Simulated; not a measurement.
**A point defect in ZnS: Zn vacancy**

A defect calculation: Zn vacancy in ZnS, supercell of 16 sites, in the charges 0, -1, -2.

Method: DFT PBE, scalar-relativistic, plane waves, PAW.

3 further runs of the same task are left out: 3 set aside as unsound or not needed.

### 1 The starting structure

It takes space group P6_3mc (No. 186, hexagonal). The conventional cell has a = 3.844 Å, b = 3.844 Å, c = 6.305 Å, α = 90.00°, β = 90.00°, γ = 120.00°. Around Zn (site symmetry 3m) lie 4 S at 2.36 Å. S (site symmetry 3m) is surrounded by 4 Zn at 2.36 Å.

Structure file:

```cif
data_structure
_symmetry_space_group_name_H-M 'P6_3mc'
_symmetry_Int_Tables_number 186
_cell_length_a 3.8441
_cell_length_b 3.8441
_cell_length_c 6.3046
_cell_angle_alpha 90.000
_cell_angle_beta 90.000
_cell_angle_gamma 120.000
_cell_volume 80.68
loop_
_atom_site_label
_atom_site_type_symbol
_atom_site_symmetry_multiplicity
_atom_site_Wyckoff_symbol
_atom_site_fract_x
_atom_site_fract_y
_atom_site_fract_z
_atom_site_occupancy
Zn1 Zn 2 b 0.33333 0.66667 0.00027 1
S1 S 2 b 0.33333 0.66667 0.37473 1
```

It goes back to an entry of the Materials Project.

This cell was relaxed beforehand with the same method: volume 20.17 Å³/atom, gap on the mesh 2.08 eV.

The host's static dielectric tensor, from an earlier linear-response run, has a mean of 9.20.

The perfect supercell (rows 0 0 1; -2 -2 0; 2 0 0 in vectors of this cell) was computed beforehand with the same settings: E(σ→0) = -33777.8409 eV for 16 atoms, gap 2.02 eV on its own mesh.

### 2 Making the defect

The atom at (0.000, 0.167, 0.833) of the supercell is taken out. The other atoms start on their ideal sites. Its neighbours are 4 S at 2.36 Å.

### 3 Relaxing the defect, charge 0

The input, input.yaml:

```yaml
crystal:
  lattice:
    - [0.0, 0.0, 6.3046430491]
    - [-3.8440669358, -6.6581192403, 0.0]
    - [7.6881338714, -1.0e-10, 0.0]
  atoms:
    - { symbol: Zn, position: [0.0002666737, 0.1666666667, 0.3333333333] }
    - { symbol: Zn, position: [0.0002666737, 0.6666666667, 0.8333333333] }
    - { symbol: Zn, position: [0.0002666737, 0.6666666667, 0.3333333333] }
    - { symbol: Zn, position: [0.5002666737, 0.3333333333, 0.1666666667] }
    - { symbol: Zn, position: [0.5002666737, 0.3333333333, 0.6666666667] }
    - { symbol: Zn, position: [0.5002666737, 0.8333333333, 0.1666666667] }
    - { symbol: Zn, position: [0.5002666737, 0.8333333333, 0.6666666667] }
    - { symbol: S, position: [0.3747333263, 0.1666666667, 0.8333333333], spin: 0.5 }
    - { symbol: S, position: [0.3747333263, 0.1666666667, 0.3333333333] }
    - { symbol: S, position: [0.3747333263, 0.6666666667, 0.8333333333] }
    - { symbol: S, position: [0.3747333263, 0.6666666667, 0.3333333333] }
    - { symbol: S, position: [0.8747333263, 0.3333333333, 0.1666666667], spin: 0.5 }
    - { symbol: S, position: [0.8747333263, 0.3333333333, 0.6666666667], spin: 0.5 }
    - { symbol: S, position: [0.8747333263, 0.8333333333, 0.1666666667] }
    - { symbol: S, position: [0.8747333263, 0.8333333333, 0.6666666667], spin: 0.5 }
  host:
    lattice:
      - [3.8440669357, 0.0, 0.0]
      - [-1.9220334678, 3.3290596202, 0.0]
      - [0.0, 0.0, 6.3046430491]
    atoms:
      - { symbol: Zn, position: [0.3333333333, 0.6666666667, 0.0002666737] }
      - { symbol: Zn, position: [0.6666666667, 0.3333333333, 0.5002666737] }
      - { symbol: S, position: [0.3333333333, 0.6666666667, 0.3747333263] }
      - { symbol: S, position: [0.6666666667, 0.3333333333, 0.8747333263] }
basis:
  ecutwfc: 420
  xc_grid: 2
kpoints:
  mp_grid: { grid: [1, 1, 1], shift: [0.0, 0.0, 0.0] }
hamiltonian:
  xc: pbe
scf:
  occupations: { method: gaussian, width: 0.01 }
output:
  forces: true
  stress: false
  eigenvalues: true
  populations: true
  charged_corrections:
    defect_position: [0.00026667, 0.16666667, 0.83333333]
    epsilon: [[9.0008, 0.0, 0.0], [0.0, 9.0008, 0.0], [0.0, 0.0, 9.6061]]
magnetization:
  spin_polarized: true
relax:
  adjacent_minimum: "off"
  f_tol: 0.025
  max_steps: 45
```

Run with:

```
$ dft run input.yaml --threads 4 --pin off --max-ram 10240MiB --backend cpu --events-out ev --progress --plain --runs-dir out
```

Log, cut to the lines that bear on the results:

```text
Warning: RAYON_NUM_THREADS=4 ignored (pool sized by the plan → 4); use --threads N
[...]
Pseudopotentials: kind: paw
Pseudopotential: Zn, paw, valence charge 12, recommended cutoff 420 eV (normal), Zn.paw
Pseudopotential: S, paw, valence charge 6, recommended cutoff 420 eV (normal), S.paw
Functional definition: PBE
[...]
Crystal: 15 atoms, lattice volume = 322.725 Å³
Basis set: ecut = 420 eV, 6315 PW (Γ), exchange–correlation on 90×108×108 points (8 copies of the dense FFT grid, shifted against one another)
Bands: 82, of which v1, the nominal top of the filled ones, is band 66 counted from 1 (65 counted from 0)
Symmetry: 6 space group operations
Space group: P3m1 (ITA 156), of the structure as read, at distance tolerance 6.9e-5 Å
[...]
relax step   1: F+E_penalty+E_count = -30455.77058828 eV  Δ(F+E_penalty+E_count) = +0.000e0 eV  max|allowed force component| = 4.584e-1 eV/Å  Δτ_max = 0.0000 Å  (11 SCF iters, dr2 threshold 1.56e-5 eV, accepted)
[...]
relax step   2: F+E_penalty+E_count = -30455.87222546 eV  Δ(F+E_penalty+E_count) = -1.016e-1 eV  max|allowed force component| = 2.272e-1 eV/Å  Δτ_max = 0.1047 Å  (7 SCF iters, dr2 threshold 1.31e-5 eV, accepted)
[...]
spin=Collinear: Resta preconditioning applied to the charge; magnetization (m = ρ↑ − ρ↓) channel mixes plain (no charge-response kernel on spin).
[...]
SCF iter   3: F=—  HF=-30455.904597 eV  |F-HF|=—  |Δ(HF+E_count)|=   1.87e-3  Δρ=3.00e-4 (↑2.50e-4 ↓3.00e-4)  dr2=1.02e-3  dr2_m=4.99e-5  M=2.000 μB ∫|m|=2.178 μB  β_m=0.63  ethr=7.73e-6  ⟨swp⟩=2.0  Hψ=282  notcnv=0  defer=16
```

### 4 The output, continued: Zn vacancy (site b), charge +0, atoms relaxed at the host's cell

The log, continued:

```text
SCF iter   4: F=—  HF=-30455.904604 eV  |F-HF|=—  |Δ(HF+E_count)|=   7.70e-6  Δρ=1.06e-4 (↑8.86e-5 ↓1.06e-4)  dr2=2.14e-4  dr2_m=3.83e-6  M=2.000 μB ∫|m|=2.179 μB  β_m=0.77  ethr=7.69e-7  ⟨swp⟩=2.5  Hψ=271  notcnv=0  defer=16
SCF iter   5: F=—  HF=-30455.904634 eV  |F-HF|=—  |Δ(HF+E_count)|=   2.98e-5  Δρ=7.42e-5 (↑6.67e-5 ↓7.42e-5)  dr2=4.75e-5  dr2_m=4.33e-7  M=2.000 μB ∫|m|=2.179 μB  β_m=0.66  ethr=1.62e-7  ⟨swp⟩=2.0  Hψ=266  notcnv=0  defer=16
SCF iter   6: F=—  HF=-30455.904623 eV  |F-HF|=—  |Δ(HF+E_count)|=   1.10e-5  Δρ=3.22e-5 (↑2.47e-5 ↓3.22e-5)  dr2=9.39e-6  dr2_m=2.94e-7  M=2.000 μB ∫|m|=2.179 μB  β_m=0.65  ethr=3.60e-8  ⟨swp⟩=2.0  Hψ=265  notcnv=0  defer=16
iter 7 did not close the SCF: its close was put off for a magnetic moment that had not settled (scf_convergence_deferred on its scf_iter line)
SCF iter   7: F=-30455.904629 eV  HF=-30455.904627 eV  |F-HF|=1.88e-6  |Δ(HF+E_count)|=   3.93e-6  Δρ=1.03e-5 (↑9.88e-6 ↓1.03e-5)  dr2=1.48e-6  dr2_m=2.94e-8  M=2.000 μB ∫|m|=2.179 μB  β_m=0.83  ethr=2.44e-9  ⟨swp⟩=9.5  Hψ=721  notcnv=0
SCF iter   8: F=-30455.904629 eV  HF=-30455.904629 eV  |F-HF|=1.06e-7  |Δ(HF+E_count)|=   2.12e-6  Δρ=2.97e-6 (↑2.77e-6 ↓2.97e-6)  dr2=1.11e-7  dr2_m=1.25e-9  M=2.000 μB ∫|m|=2.179 μB  ethr=1.12e-9  ⟨swp⟩=2.0  Hψ=510  notcnv=0
SCF 3 converged in 8 iterations: F = -30455.904629 eV  dr2 = 1.11e-7
relax step   3: F+E_penalty+E_count = -30455.90462928 eV  Δ(F+E_penalty+E_count) = -3.240e-2 eV  max|allowed force component| = 7.203e-2 eV/Å  Δτ_max = 0.0923 Å  (8 SCF iters, dr2 threshold 3.23e-6 eV, accepted)
[... 2 lines left out ...]
spin=Collinear: Resta preconditioning applied to the charge; magnetization (m = ρ↑ − ρ↓) channel mixes plain (no charge-response kernel on spin).
[... 6 lines left out ...]
SCF 4 converged in 7 iterations: F = -30455.907584 eV  dr2 = 3.52e-8
relax step   4: F+E_penalty+E_count = -30455.90758358 eV  Δ(F+E_penalty+E_count) = -2.954e-3 eV  max|allowed force component| = 2.445e-2 eV/Å  Δτ_max = 0.0151 Å  (7 SCF iters, accepted)
SCF converged after 7 iterations
Magnetization: 2.0000 μB (67.0000 up, 65.0000 down)
Absolute magnetization: 2.1846 μB (∫|ρ↑−ρ↓|, with the PAW one-centre terms)
Spin contamination: 0.0048 ħ² per cell (⟨S²⟩ above its minimum at these occupations)
Per-site moments (μB) at R_I (Å): [(0.02036878368316185, 0.9643258334212992), (0.02036878368316179, 0.9643258334212992), (0.02036878368316177, 0.9643258334212992), (0.018737123206971622, 0.9574254382045415), (0.0187371232069716, 0.9574254382045415), (0.0061193526541610905, 0.9718808569821024), (0.01873712320697179, 0.9574254382045415), (0.15579164987539007, 0.9722842271552065), (0.06800146239649414, 0.9662510421658209), (0.068001462396494, 0.9662510421658209), (0.06800146239649404, 0.9662510421658209), (0.2957561005745607, 0.9574254382045415), (0.29575610057456075, 0.9574254382045415), (0.04786378334073569, 0.9718808569821024), (0.2957561005745608, 0.9574254382045415)]
Free energy (F): -30455.907584 eV
Harris-Foulkes:  -30455.907584 eV  (|F-HF|=1.59e-9)
Internal energy: -30455.907584 eV  (E = F + TS)
E sigma→0 (E₀):  -30455.907584 eV
Fermi energy:    5.032672 eV
--- Per-component energies (eV) ---
  E_band       = -89.057792
  E_kinetic    = 1772.466958
  E_local      = -15332.660635  (includes V_loc(G=0)·N_el)
  E_nonlocal   = 4524.874656
  E_hartree    = 6412.648132
  E_xc         = -1732.972835
  E_vxc        = -1057.544908  (∫ρ·V_xc dr)
  E_paw        = -17599.890614  (= ΣΔE_a)
  E_vpaw       = -2821.481577  (= ΣTr[D̂ρ^β])
  E_aug_tail   = -0.002467  (compensation charges beyond the density's cutoff)
  E_ewald      = -8500.370779
  E_smearing   = -0.000000  (= −TS)
  E_closure    = -0.000000  (closes the sum)
  Σ components = -30455.907584   (vs F -30455.907584, Δ=0.00e0)
--- Forces (eV/Å), atoms counted from 1 ---
  atom   1  Zn     0.00000000     0.00678331     0.00805356
  atom   2  Zn     0.00587452    -0.00339166     0.00805356
  atom   3  Zn    -0.00587452    -0.00339166     0.00805356
  atom   4  Zn     0.00005892    -0.00003402     0.02189417
  atom   5  Zn    -0.00005892    -0.00003402     0.02189417
  atom   6  Zn     0.00000000     0.00000000    -0.02444840
  atom   7  Zn     0.00000000     0.00006803     0.02189417
  atom   8  S      0.00000000    -0.00000000     0.01092083
  atom   9  S      0.00000000     0.00504781    -0.00990790
  atom  10  S      0.00437154    -0.00252391    -0.00990790
  atom  11  S     -0.00437154    -0.00252391    -0.00990790
  atom  12  S     -0.01197274     0.00691246    -0.01792460
  atom  13  S      0.01197274     0.00691246    -0.01792460
  atom  14  S      0.00000000    -0.00000000     0.00715373
  atom  15  S     -0.00000000    -0.01382493    -0.01792460
  max |Σ_I F_I| component: 2.82e-5 eV/Å
--- Band table (eV) ---
[... 2 lines left out ...]
--- Relaxed structure (4 steps of the walk, 4 accepted, 0 SCFs on fresh bases) ---
  F+E_penalty+E_count = -30455.90758358 eV   max|allowed force component| = 2.445e-2 eV/Å
  atoms:
    - { symbol: Zn, position: [0.004233872789902227, 0.16882086609576943, 0.3344104330478847] }
    - { symbol: Zn, position: [0.004233872789902227, 0.6655895669521154, 0.8311791339042306] }
    - { symbol: Zn, position: [0.004233872789902227, 0.6655895669521156, 0.33441043304788476] }
    - { symbol: Zn, position: [0.506314320935454, 0.3264911365280385, 0.1529822730560769] }
    - { symbol: Zn, position: [0.506314320935454, 0.3264911365280385, 0.6735088634719616] }
    - { symbol: Zn, position: [0.5000184025119214, 0.8333333333333334, 0.16666666666666669] }
    - { symbol: Zn, position: [0.506314320935454, 0.8470177269439234, 0.6735088634719616] }
    - { symbol: S, position: [0.3456363891707434, 0.16666666666666666, 0.8333333333333333] }
    - { symbol: S, position: [0.37577241772758, 0.1678530057735693, 0.33392650288678466] }
    - { symbol: S, position: [0.37577241772758, 0.6660734971132153, 0.8321469942264307] }
    - { symbol: S, position: [0.37577241772758, 0.6660734971132153, 0.33392650288678455] }
    - { symbol: S, position: [0.8737978624506765, 0.33694567026957417, 0.17389134053914823] }
    - { symbol: S, position: [0.8737978624506765, 0.3369456702695741, 0.6630543297304259] }
    - { symbol: S, position: [0.8737231129064981, 0.8333333333333334, 0.16666666666666669] }
    - { symbol: S, position: [0.8737978624506765, 0.826108659460852, 0.6630543297304259] }
--- Löwdin populations: 15 sites ---
  site symbol       q [e]    m [muB]
     0     Zn     10.6894     0.0064
     1     Zn     10.6894     0.0064
     2     Zn     10.6894     0.0064
     3     Zn     10.7047     0.0073
     4     Zn     10.7047     0.0073
     5     Zn     10.6957     0.0022
     6     Zn     10.7047     0.0073
     7      S      6.9190     0.2341
     8      S      7.0677     0.1026
     9      S      7.0677     0.1026
    10      S      7.0677     0.1026
    11      S      6.8559     0.4594
    12      S      6.8559     0.4594
    13      S      7.0937     0.0694
    14      S      6.8559     0.4594
  spilling = 0.010139 (of n_electrons = 132.000000)
```

Wall time 5.9 s (4 threads of Arm Neoverse V2, shared host); peak memory 0.53 GiB.

Relaxation path:

```tsv
step	energy from step 1 (eV/cell)	largest force component (eV/Å)
1	0.0000	0.4584
2	-0.1016	0.2272
3	-0.1340	0.0720
4	-0.1370	0.0244
```

Step 1 is the start.

The atom that moved most is S8, by 0.18 Å.

Total moment 2.00 μB. The largest moments inside atomic spheres (μB): S15 (0.30), S13 (0.30), S12 (0.30), S8 (0.16).

### 5 Charge 0 again, with another moment

From the relaxed positions the run starts again without spin polarisation; the lower of the two states is kept.

The input, input.yaml:

```yaml
crystal:
  lattice:
    - [0.0, 0.0, 6.3046430491]
    - [-3.8440669358, -6.6581192403, 0.0]
    - [7.6881338714, -1.0e-10, 0.0]
  atoms:
    - { symbol: Zn, position: [0.0042338728, 0.1688208661, 0.334410433] }
    - { symbol: Zn, position: [0.0042338728, 0.665589567, 0.8311791339] }
    - { symbol: Zn, position: [0.0042338728, 0.665589567, 0.334410433] }
    - { symbol: Zn, position: [0.5063143209, 0.3264911365, 0.1529822731] }
    - { symbol: Zn, position: [0.5063143209, 0.3264911365, 0.6735088635] }
    - { symbol: Zn, position: [0.5000184025, 0.8333333333, 0.1666666667] }
    - { symbol: Zn, position: [0.5063143209, 0.8470177269, 0.6735088635] }
    - { symbol: S, position: [0.3456363892, 0.1666666667, 0.8333333333] }
    - { symbol: S, position: [0.3757724177, 0.1678530058, 0.3339265029] }
    - { symbol: S, position: [0.3757724177, 0.6660734971, 0.8321469942] }
    - { symbol: S, position: [0.3757724177, 0.6660734971, 0.3339265029] }
    - { symbol: S, position: [0.8737978625, 0.3369456703, 0.1738913405] }
    - { symbol: S, position: [0.8737978625, 0.3369456703, 0.6630543297] }
    - { symbol: S, position: [0.8737231129, 0.8333333333, 0.1666666667] }
    - { symbol: S, position: [0.8737978625, 0.8261086595, 0.6630543297] }
  host:
    lattice:
      - [3.8440669357, 0.0, 0.0]
      - [-1.9220334678, 3.3290596202, 0.0]
      - [0.0, 0.0, 6.3046430491]
    atoms:
      - { symbol: Zn, position: [0.3333333333, 0.6666666667, 0.0002666737] }
      - { symbol: Zn, position: [0.6666666667, 0.3333333333, 0.5002666737] }
      - { symbol: S, position: [0.3333333333, 0.6666666667, 0.3747333263] }
      - { symbol: S, position: [0.6666666667, 0.3333333333, 0.8747333263] }
basis:
  ecutwfc: 420
  xc_grid: 2
kpoints:
  mp_grid: { grid: [1, 1, 1], shift: [0.0, 0.0, 0.0] }
hamiltonian:
  xc: pbe
scf:
  occupations: { method: gaussian, width: 0.01 }
output:
  forces: true
  stress: false
  eigenvalues: true
  charged_corrections:
    defect_position: [0.00026667, 0.16666667, 0.83333333]
    epsilon: [[9.0008, 0.0, 0.0], [0.0, 9.0008, 0.0], [0.0, 0.0, 9.6061]]
relax:
  adjacent_minimum: "off"
  f_tol: 0.025
  max_steps: 45
```

Run with:

```
$ dft run input.yaml --threads 4 --pin off --max-ram 10240MiB --backend cpu --events-out ev --progress --plain --runs-dir out
```

Log, cut to the lines that bear on the results:

```text
Warning: RAYON_NUM_THREADS=4 ignored (pool sized by the plan → 4); use --threads N
[...]
[... 4 set-up lines as earlier in the session ...]
[...]
Crystal: 15 atoms, lattice volume = 322.725 Å³
[...]
relax step   1: F+E_penalty+E_count = -30455.68742030 eV  Δ(F+E_penalty+E_count) = +0.000e0 eV  max|allowed force component| = 1.084e-1 eV/Å  Δτ_max = 0.0000 Å  (21 SCF iters, dr2 threshold 1.56e-5 eV, accepted)
[...]
relax step   2: F+E_penalty+E_count = -30455.69506342 eV  Δ(F+E_penalty+E_count) = -7.643e-3 eV  max|allowed force component| = 7.845e-2 eV/Å  Δτ_max = 0.0168 Å  (17 SCF iters, dr2 threshold 7.35e-7 eV, accepted)
[...]
SCF iter   3: F=—  HF=-30455.700930 eV  |F-HF|=—  |Δ(HF+E_count)|=   5.03e-4  Δρ=8.75e-4  dr2=7.50e-3  ethr=6.42e-6  ⟨swp⟩=2.0  Hψ=105  notcnv=0  defer=7
```

(Continued in part 2 of 4.)
